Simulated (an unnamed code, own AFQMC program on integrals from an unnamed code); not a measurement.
# GeNH2 (doublet): quantum Monte Carlo beside coupled cluster at distance Ge1–N2 = 3.224 Å, cc-pVDZ

Aim: compute GeNH2 (doublet) with auxiliary-field quantum Monte Carlo on the same integrals as coupled cluster, and set the energies side by side.

Method: cc-pVDZ, frozen cores; program: unnamed code, Gaussian basis, and an in-house AFQMC program on its integrals; all values are calculated.

To be run: PBE (unrestricted); r2SCAN (unrestricted); PBE0 (unrestricted); B3LYP (unrestricted); wB97M-V (unrestricted); B2PLYP (unrestricted); CCSD(T) on UHF; CCSDT(Q) on UHF; Phaseless AFQMC, CISD trial on UHF; Phaseless AFQMC, single-determinant trial on UHF.

### 1 What is computed

The geometry derives from a PBE0/def2-TZVP stationary point (not a proven minimum). One bond is set to the value named and the two fragments are kept rigid. No spin-orbit coupling is included. The filled d shell of Ge may be among the frozen orbitals whatever the setting's name suggests; the logs give the count.

4 atoms, charge 0, spin multiplicity 2.

Atoms are counted from 1 here; the program's logs count them from 0.

Bond lengths: Ge1–H3 1.532 Å, Ge1–H4 1.532 Å. Angles: H3–Ge1–H4 115.0°.

### 2 PBE (unrestricted)

The input, in.yaml:

```yaml
crystal:
  periodic: [false, false, false]
  atoms:
    - {symbol: Ge, position_ang: [0.000000, 0.000000, 0.490609]}
    - {symbol: N, position_ang: [0.000000, 0.000000, -2.733391]}
    - {symbol: H, position_ang: [0.000000, 1.292509, 1.313560]}
    - {symbol: H, position_ang: [0.000000, -1.292510, 1.313560]}
basis:
  gaussian: {orbitals: cc-pVDZ}
magnetization: {spin_polarized: true, initial_magnetization: 1}
hamiltonian: {xc: {name: PBE}}
output: {orbitals: {seedname: orbitals}}
```

Run with:

```bash
$ dft run in.yaml --threads 1 --pin off --events-out ev --progress --plain --max-ram 1382MiB
```

Standard output:

```text
Functional definition: PBE
  name "PBE"
  cite "Perdew, Burke & Ernzerhof, Phys. Rev. Lett. 77, 3865 (1996) doi:10.1103/PhysRevLett.77.3865"
  parent pbe
  parameter kappa = 0.804
  parameter beta = 0.06672455060314922
  exchange = pbe_x(kappa = kappa, mu = beta*pi^2/3)
  correlation = pbe_c(beta = beta)
549 factors; integrals over basis functions are off by at most 1.2e-3 eV
mean field evaluation 1: about -58004.1797 eV, gradient 4.8e1 eV
mean field evaluation 2: about -57745.6681 eV, gradient 7.6e1 eV
mean field evaluation 4: about -57916.9472 eV, gradient 1.0e2 eV
mean field evaluation 8: about -58020.5187 eV, gradient 6.3e-1 eV
mean field evaluation 16: about -58021.7027 eV, gradient 4.3e-1 eV
mean field evaluation 32: about -58021.7820 eV, gradient 1.2e-5 eV
mean field evaluation 64: about -58021.5898 eV, gradient 1.9e0 eV
mean field evaluation 96: about -58021.6946 eV, gradient 3.7e-1 eV
mean field evaluation 128: about -58015.1418 eV, gradient 2.2e1 eV
mean field -58022.32276609 eV, -2132.2810327111 hartree, gradient 1.2e-6 eV, S^2 2.440789; 9 other end points of the search recorded, 0 dependent functions left out
reference -58022.32279567 eV, -2132.2810337979 hartree; 21, 20 occupied and 30, 31 virtual orbitals, 549 factors
Total energy: -58022.32279567 eV, -2132.2810337979 hartree
```

Run time: 7 s. Hardware: 1 thread of Intel Xeon 6975P-C (Granite Rapids), shared host.

From the report: ⟨S²⟩ of the determinant 2.441 (pure doublet: 0.75). The determinant is far from a pure spin state, so its energy mixes those of several spin states (harmless only where they are near-degenerate, as at dissociation).

### 3 r2SCAN (unrestricted)

in.yaml, as its differences from that of step 2:

```diff
@@ -10,3 +10,2 @@
 magnetization: {spin_polarized: true, initial_magnetization: 1}
-hamiltonian: {xc: {name: PBE}}
-output: {orbitals: {seedname: orbitals}}
+hamiltonian: {xc: {name: r2SCAN}}
```

Same command.

Standard output:

```text
Functional definition: r2SCAN
  name "r2SCAN"
  cite "Furness, Kaplan, Ning, Perdew & Sun, J. Phys. Chem. Lett. 11, 8208 (2020) doi:10.1021/acs.jpclett.0c02405"
  cite "Furness, Kaplan, Ning, Perdew & Sun, J. Phys. Chem. Lett. 11, 9248 (2020) doi:10.1021/acs.jpclett.0c03077"
  parent r2scan
  parameter k0 = 0.174
  parameter k1 = 0.065
  parameter a1 = 4.9479
  exchange = r2scan_x(k0 = k0, k1 = k1, a1 = a1)
  correlation = r2scan_c
549 factors; integrals over basis functions are off by at most 1.2e-3 eV
mean field evaluation 1: about -58015.5142 eV, gradient 4.4e1 eV
mean field evaluation 2: about -57843.4191 eV, gradient 8.1e1 eV
mean field evaluation 4: about -58014.4092 eV, gradient 3.9e1 eV
mean field evaluation 8: about -58031.9795 eV, gradient 2.2e0 eV
mean field evaluation 16: about -58031.8672 eV, gradient 5.7e0 eV
mean field -58032.08714469 eV, -2132.6398670058 hartree, gradient 6.2e-6 eV, S^2 2.585446; 1 other end points of the search recorded, 0 dependent functions left out
reference -58032.08715411 eV, -2132.6398673521 hartree; 21, 20 occupied and 30, 31 virtual orbitals, 549 factors
Total energy: -58032.08715411 eV, -2132.6398673521 hartree
```

It took 2.1 s on 1 thread of Intel Xeon 6975P-C (Granite Rapids), shared host.

From the report: ⟨S²⟩ of the determinant 2.585 (pure doublet: 0.75). The determinant is far from a pure spin state, so its energy mixes those of several spin states (harmless only where they are near-degenerate, as at dissociation).

### 4 PBE0 (unrestricted)

in.yaml, as its differences from that of step 3:

```diff
@@ -10,2 +10,3 @@
 magnetization: {spin_polarized: true, initial_magnetization: 1}
-hamiltonian: {xc: {name: r2SCAN}}
+hamiltonian: {xc: {name: PBE0}}
+output: {orbitals: {seedname: orbitals}}
```

Same command.

Standard output:

```text
Functional definition: PBE0
  name "PBE0"
  cite "Adamo & Barone, J. Chem. Phys. 110, 6158 (1999) doi:10.1063/1.478522"
  cite "Perdew, Burke & Ernzerhof, Phys. Rev. Lett. 77, 3865 (1996) doi:10.1103/PhysRevLett.77.3865"
  parent pbe
  parameter a = 0.25
  parameter kappa = 0.804
  parameter beta = 0.06672455060314922
  exchange = (1 - a)*pbe_x(kappa = kappa, mu = beta*pi^2/3) + a*exact_x
  correlation = pbe_c(beta = beta)
549 factors; integrals over basis functions are off by at most 1.2e-3 eV
mean field evaluation 1: about -58008.8384 eV, gradient 4.1e1 eV
mean field evaluation 2: about -57859.7371 eV, gradient 9.8e1 eV
mean field evaluation 4: about -58022.4805 eV, gradient 2.7e0 eV
mean field evaluation 8: about -58024.0917 eV, gradient 1.6e0 eV
mean field evaluation 16: about -58024.1566 eV, gradient 3.2e-3 eV
mean field evaluation 32: about -58024.1565 eV, gradient 1.1e-2 eV
mean field -58024.15655026 eV, -2132.3484230363 hartree, gradient 3.9e-5 eV, S^2 2.607832; 1 other end points of the search recorded, 0 dependent functions left out
reference -58024.15657258 eV, -2132.3484238565 hartree; 21, 20 occupied and 30, 31 virtual orbitals, 549 factors
Total energy: -58024.15657258 eV, -2132.3484238565 hartree
```

It took 1.3 s on 1 thread of Intel Xeon 6975P-C (Granite Rapids), shared host.

From the report: ⟨S²⟩ of the determinant 2.608 (pure doublet: 0.75). The determinant is far from a pure spin state, so its energy mixes those of several spin states (harmless only where they are near-degenerate, as at dissociation).

### 5 B3LYP (unrestricted)

in.yaml, as its differences from that of step 4:

```diff
@@ -10,3 +10,2 @@
 magnetization: {spin_polarized: true, initial_magnetization: 1}
-hamiltonian: {xc: {name: PBE0}}
-output: {orbitals: {seedname: orbitals}}
+hamiltonian: {xc: {name: B3LYP}}
```

Same command.

Standard output:

```text
Functional definition: B3LYP
  name "B3LYP"
  cite "Stephens, Devlin, Chabalowski & Frisch, J. Phys. Chem. 98, 11623 (1994) doi:10.1021/j100096a001"
  cite "Becke, Phys. Rev. A 38, 3098 (1988) doi:10.1103/PhysRevA.38.3098"
  cite "Lee, Yang & Parr, Phys. Rev. B 37, 785 (1988) doi:10.1103/PhysRevB.37.785"
  cite "Vosko, Wilk & Nusair, Can. J. Phys. 58, 1200 (1980) doi:10.1139/p80-159"
  parameter a0 = 0.2
  parameter ax = 0.72
  parameter ac = 0.81
  exchange = (1 - a0 - ax)*slater_x + ax*b88_x + a0*exact_x
  correlation = (1 - ac)*vwn_rpa_c + ac*lyp_c
549 factors; integrals over basis functions are off by at most 1.2e-3 eV
mean field evaluation 1: about -58017.6405 eV, gradient 4.4e1 eV
mean field evaluation 2: about -57849.6169 eV, gradient 8.2e1 eV
mean field evaluation 4: about -58010.8520 eV, gradient 4.6e1 eV
mean field evaluation 8: about -58033.3542 eV, gradient 4.9e0 eV
mean field evaluation 16: about -58034.2530 eV, gradient 1.9e-5 eV
mean field evaluation 32: about -58034.2530 eV, gradient 4.5e-5 eV
mean field -58034.25303731 eV, -2132.7194620916 hartree, gradient 1.9e-5 eV, S^2 2.561551; 1 other end points of the search recorded, 0 dependent functions left out
reference -58034.25323536 eV, -2132.7194693698 hartree; 21, 20 occupied and 30, 31 virtual orbitals, 549 factors
Total energy: -58034.25323536 eV, -2132.7194693698 hartree
```

Run time: 1.4 s. Hardware: 1 thread of Intel Xeon 6975P-C (Granite Rapids), shared host.

From the report: ⟨S²⟩ of the determinant 2.562 (pure doublet: 0.75). The determinant is far from a pure spin state, so its energy mixes those of several spin states (harmless only where they are near-degenerate, as at dissociation).

### 6 wB97M-V (unrestricted)

in.yaml, as its differences from that of step 5:

```diff
@@ -10,2 +10,3 @@
 magnetization: {spin_polarized: true, initial_magnetization: 1}
-hamiltonian: {xc: {name: B3LYP}}
+hamiltonian: {xc: {name: wB97M-V}}
+output: {orbitals: {seedname: orbitals}}
```

Same command.

Standard output:

```text
Functional definition: wB97M-V
  name "wB97M-V"
  cite "Mardirossian & Head-Gordon, J. Chem. Phys. 144, 214110 (2016) doi:10.1063/1.4952647"
  cite "Becke, J. Chem. Phys. 107, 8554 (1997) doi:10.1063/1.475007"
  cite "Vydrov & Van Voorhis, J. Chem. Phys. 133, 244103 (2010) doi:10.1063/1.3521275"
  # Of w^i u^j: cxij and so on, Table III.
  parameter omega = 0.3/bohr
  parameter cx = 0.15
  parameter cx01 = 1.007
  parameter cx10 = 0.259
  parameter css00 = 0.443
  parameter css04 = -1.437
  parameter css10 = -4.535
  parameter css20 = -3.390
  parameter css43 = 4.278
  parameter cos00 = 1.000
  parameter cos10 = 1.358
  parameter cos20 = 2.924
  parameter cos21 = -8.812
  parameter cos60 = -1.390
  parameter cos61 = 9.142
  parameter b = 6.0
  parameter c = 0.01
  gx(w, u) = 1 - cx + cx01*u + cx10*w
  gss(w, u) = css00 + css04*u^4 + css10*w + css20*w^2 + css43*w^4*u^3
  gos(w, u) = cos00 + cos10*w + (cos20 + cos21*u)*w^2 + (cos60 + cos61*u)*w^6
  exchange = spin_sum(e_x_unif_sr(omega)*gx(b97_w, b97_u_x)) + cx*exact_x_sr(omega) + exact_x_lr(omega)
  correlation = spin_sum(e_c_pw_mod_same_spin*gss(b97_w, b97_u_same))
      + integral(e_c_pw_mod_opposite_spin*gos(b97_w_opposite, b97_u_opposite)) + vv10(b, c)
549 factors; integrals over basis functions are off by at most 1.2e-3 eV
152 factors; integrals over basis functions are off by at most 1.5e-5 eV
mean field evaluation 1: about -58014.4549 eV, gradient 3.8e1 eV
mean field evaluation 2: about -57929.6100 eV, gradient 7.0e1 eV
mean field evaluation 4: about -58013.9903 eV, gradient 3.9e1 eV
mean field evaluation 8: about -58028.5280 eV, gradient 4.2e0 eV
mean field evaluation 16: about -58029.1093 eV, gradient 1.7e0 eV
mean field -58029.16457392 eV, -2132.5324645112 hartree, gradient 5.1e-5 eV, S^2 2.634363; 1 other end points of the search recorded, 0 dependent functions left out
reference -58029.16460545 eV, -2132.5324656698 hartree; 21, 20 occupied and 30, 31 virtual orbitals, 549 factors
Total energy: -58029.16460545 eV, -2132.5324656698 hartree
```

It took 4.3 s on 1 thread of Intel Xeon 6975P-C (Granite Rapids), shared host.

From the report: ⟨S²⟩ of the determinant 2.634 (pure doublet: 0.75). The determinant is far from a pure spin state, so its energy mixes those of several spin states (harmless only where they are near-degenerate, as at dissociation).

### 7 B2PLYP (unrestricted)

in.yaml, as its differences from that of step 6:

```diff
@@ -10,3 +10,3 @@
 magnetization: {spin_polarized: true, initial_magnetization: 1}
-hamiltonian: {xc: {name: wB97M-V}}
-output: {orbitals: {seedname: orbitals}}
+hamiltonian: {xc: {name: B2PLYP}}
+correlation: {electrons: outside_noble_gas}
```

Launched as before.

Standard output:

```text
Functional definition: B2PLYP
  name "B2PLYP"
  cite "Grimme, J. Chem. Phys. 124, 034108 (2006) doi:10.1063/1.2148954"
  cite "Becke, Phys. Rev. A 38, 3098 (1988) doi:10.1103/PhysRevA.38.3098"
  cite "Lee, Yang & Parr, Phys. Rev. B 37, 785 (1988) doi:10.1103/PhysRevB.37.785"
  parameter a = 0.53
  parameter c = 0.27
  exchange = (1 - a)*b88_x + a*exact_x
  correlation = (1 - c)*lyp_c + c*(mp2_os + mp2_ss)
549 factors; integrals over basis functions are off by at most 1.2e-3 eV
mean field evaluation 1: about -58004.5925 eV, gradient 3.6e1 eV
mean field evaluation 2: about -58004.5987 eV, gradient 3.6e1 eV
mean field evaluation 4: about -58003.4678 eV, gradient 3.7e1 eV
mean field evaluation 8: about -58017.5414 eV, gradient 5.3e0 eV
mean field evaluation 16: about -58018.9553 eV, gradient 1.1e-6 eV
mean field evaluation 32: about -58018.9553 eV, gradient 3.8e-5 eV
mean field -58018.95532991 eV, -2132.1572817137 hartree, gradient 2.1e-6 eV, S^2 2.665962; 1 other end points of the search recorded, 0 dependent functions left out
15 core orbitals not correlated: weight in the atoms' cores, before any rotation towards them, 0.999 or more for the frozen orbitals, at most 0.001 for the correlated occupied ones
reference -58018.95545604 eV, -2132.1572863489 hartree; 6, 5 occupied and 30, 31 virtual orbitals, 549 factors
second order -4.79110136 eV of doubles, -0.00000000 eV of singles
Total energy: -58020.24905340 eV, -2132.2048251753 hartree
```

Wall time 1.8 s (1 thread of Intel Xeon 6975P-C (Granite Rapids), shared host).

From the report: ⟨S²⟩ of the determinant 2.666 (pure doublet: 0.75). The determinant is far from a pure spin state, so its energy mixes those of several spin states (harmless only where they are near-degenerate, as at dissociation).

### 8 CCSD(T) on UHF

in.yaml, as its differences from that of step 7:

```diff
@@ -10,3 +10,2 @@
 magnetization: {spin_polarized: true, initial_magnetization: 1}
-hamiltonian: {xc: {name: B2PLYP}}
-correlation: {electrons: outside_noble_gas}
+correlation: {method: ccsd_t, electrons: outside_noble_gas, hamiltonian_folder: ham}
```

The command is unchanged.

Standard output:

```text
Functional definition: HF
  name "HF"
  cite "Fock, Z. Phys. 61, 126 (1930) doi:10.1007/BF01340294"
  parent pbe
  exchange = exact_x
  correlation = 0
549 factors; integrals over basis functions are off by at most 1.2e-3 eV
mean field evaluation 1: about -57968.5067 eV, gradient 2.9e1 eV
mean field evaluation 2: about -57968.5148 eV, gradient 2.9e1 eV
mean field evaluation 4: about -57975.6993 eV, gradient 1.4e1 eV
mean field evaluation 8: about -57979.0046 eV, gradient 6.5e-1 eV
mean field evaluation 16: about -57979.0310 eV, gradient 9.5e-2 eV
mean field evaluation 32: about -57981.0593 eV, gradient 4.0e-1 eV
mean field evaluation 64: about -57978.8297 eV, gradient 1.6e0 eV
mean field evaluation 96: about -57981.0651 eV, gradient 4.1e-5 eV
mean field evaluation 128: about -57981.0346 eV, gradient 3.1e-1 eV
mean field evaluation 160: about -57980.4875 eV, gradient 4.3e0 eV
mean field evaluation 192: about -57975.7813 eV, gradient 1.3e1 eV
mean field evaluation 224: about -57977.8717 eV, gradient 2.4e0 eV
mean field evaluation 256: about -57980.8778 eV, gradient 6.3e-1 eV
mean field evaluation 288: about -57977.5144 eV, gradient 1.3e1 eV
mean field evaluation 320: about -57977.5863 eV, gradient 1.0e1 eV
mean field evaluation 352: about -57980.8974 eV, gradient 6.2e-1 eV
mean field evaluation 384: about -57978.3725 eV, gradient 3.2e-2 eV
mean field evaluation 416: about -57980.7815 eV, gradient 1.4e-3 eV
mean field evaluation 448: about -57981.0585 eV, gradient 2.7e-1 eV
mean field evaluation 480: about -57981.0085 eV, gradient 4.1e-1 eV
mean field evaluation 512: about -57981.0645 eV, gradient 1.7e-1 eV
mean field evaluation 544: about -57981.0208 eV, gradient 1.9e-1 eV
mean field evaluation 576: about -57981.0097 eV, gradient 8.2e-2 eV
mean field evaluation 608: about -57981.0651 eV, gradient 2.7e-4 eV
mean field evaluation 640: about -57980.1623 eV, gradient 2.1e0 eV
mean field evaluation 672: about -57979.3907 eV, gradient 6.3e0 eV
mean field evaluation 704: about -57980.7813 eV, gradient 8.9e-2 eV
mean field evaluation 736: about -57980.7170 eV, gradient 1.8e-1 eV
mean field evaluation 768: about -57979.9892 eV, gradient 3.5e-1 eV
mean field evaluation 800: about -57978.3727 eV, gradient 3.1e-3 eV
mean field evaluation 832: about -57980.7815 eV, gradient 1.5e-3 eV
mean field evaluation 864: about -57977.9816 eV, gradient 4.8e0 eV
mean field evaluation 896: about -57977.8500 eV, gradient 1.5e-2 eV
mean field evaluation 928: about -57977.8931 eV, gradient 1.4e-2 eV
mean field evaluation 960: about -57974.4425 eV, gradient 9.9e0 eV
mean field evaluation 992: about -57978.2269 eV, gradient 4.1e0 eV
mean field evaluation 1024: about -57977.9580 eV, gradient 2.8e-1 eV
mean field evaluation 1056: about -57978.0629 eV, gradient 4.0e-1 eV
mean field evaluation 1088: about -57982.4913 eV, gradient 2.2e0 eV
mean field evaluation 1120: about -57980.7814 eV, gradient 6.2e-2 eV
mean field evaluation 1152: about -57980.1824 eV, gradient 2.4e0 eV
mean field evaluation 1184: about -57980.9362 eV, gradient 1.0e-2 eV
mean field evaluation 1216: about -57979.0276 eV, gradient 9.0e-4 eV
mean field evaluation 1248: about -57980.7482 eV, gradient 3.2e-1 eV
mean field evaluation 1280: about -57977.5734 eV, gradient 1.4e1 eV
mean field evaluation 1312: about -57980.2459 eV, gradient 3.6e-4 eV
mean field -57982.56771745 eV, -2130.8200616201 hartree, gradient 7.8e-7 eV, S^2 2.714007; 20 other end points of the search recorded, 0 dependent functions left out
determinant -57982.56771745 eV, -2130.8200616201 hartree, with singles and doubles -57987.44482264 eV, -2130.9992919302 hartree
determinant -57981.06513489 eV, -2130.7648427297 hartree, with singles and doubles -57986.58818512 eV, -2130.9678110819 hartree
determinant -57981.00687443 eV, -2130.7627016974 hartree, with singles and doubles -57986.68234613 eV, -2130.9712714353 hartree
determinant -57980.93617328 eV, -2130.7601034778 hartree, with singles and doubles -57986.31430200 eV, -2130.9577460629 hartree
determinant -57980.91636796 eV, -2130.7593756460 hartree, with singles and doubles -57986.33777891 eV, -2130.9586088235 hartree
determinant -57980.78790294 eV, -2130.7546546436 hartree, with singles and doubles -57986.60071483 eV, -2130.9682715403 hartree
determinant -57980.78145469 eV, -2130.7544176746 hartree, with singles and doubles -57986.60821304 eV, -2130.9685470944 hartree
determinant -57980.78123122 eV, -2130.7544094621 hartree, with singles and doubles -57986.60776492 eV, -2130.9685306265 hartree
determinant -57980.71802441 eV, -2130.7520866548 hartree, with singles and doubles -57986.19371517 eV, -2130.9533145786 hartree
determinant -57980.29356395 eV, -2130.7364880206 hartree, with singles and doubles -57985.89541834 eV, -2130.9423523725 hartree
determinant -57980.24585517 eV, -2130.7347347555 hartree, with singles and doubles -57985.84967045 eV, -2130.9406711683 hartree
determinant -57980.00051156 eV, -2130.7257185440 hartree, with singles and doubles -57985.75803210 eV, -2130.9373035211 hartree
determinant -57979.98500487 eV, -2130.7251486835 hartree, with singles and doubles -57985.75436894 eV, -2130.9371689027 hartree
determinant -57979.96638875 eV, -2130.7244645538 hartree, with singles and doubles -57985.75488178 eV, -2130.9371877491 hartree
determinant -57979.03129767 eV, -2130.6901005903 hartree, with singles and doubles -57985.00714496 eV, -2130.9097089280 hartree
15 core orbitals not correlated: weight in the atoms' cores, before any rotation towards them, 0.999 or more for the frozen orbitals, at most 0.000 for the correlated occupied ones
reference -57982.56771745 eV, -2130.8200616201 hartree; 6, 5 occupied and 30, 31 virtual orbitals, 549 factors
second order -3.86374773 eV of doubles, -0.00000000 eV of singles
cycle   1  -4.87724066 eV  change   -1.4e-4 eV  update   2.1e-3
cycle   2  -4.87867807 eV  change   -1.4e-3 eV  update   1.9e-3
cycle   3  -4.87924048 eV  change   -5.6e-4 eV  update   1.1e-3
cycle   4  -4.87957939 eV  change   -3.4e-4 eV  update   7.6e-4
cycle   5  -4.88021055 eV  change   -6.3e-4 eV  update   5.1e-4
cycle   6  -4.88074681 eV  change   -5.4e-4 eV  update   3.8e-4
cycle   7  -4.88049347 eV  change    2.5e-4 eV  update   2.3e-4
cycle   8  -4.88023362 eV  change    2.6e-4 eV  update   1.1e-4
cycle   9  -4.88027974 eV  change   -4.6e-5 eV  update   7.4e-5
cycle  10  -4.88034363 eV  change   -6.4e-5 eV  update   4.8e-5
cycle  11  -4.88037916 eV  change   -3.6e-5 eV  update   3.0e-5
cycle  12  -4.88035154 eV  change    2.8e-5 eV  update   1.4e-5
cycle  13  -4.88034527 eV  change    6.3e-6 eV  update   8.7e-6
perturbative correction -0.07321422 eV, -0.0026905730 hartree
Total energy: -57987.52127693 eV, -2131.0021015737 hartree
```

Wall time 14 s (1 thread of Intel Xeon 6975P-C (Granite Rapids), shared host).

From the report: ⟨S²⟩ of the determinant 2.714 (pure doublet: 0.75); correlation -4.9536 eV; T1 0.014; largest double amplitude 0.03. The determinant is far from a pure spin state, so its energy mixes those of several spin states (harmless only where they are near-degenerate, as at dissociation).

This run also writes the integrals to the folder ham.

(Part 1 of 2 ends here.)
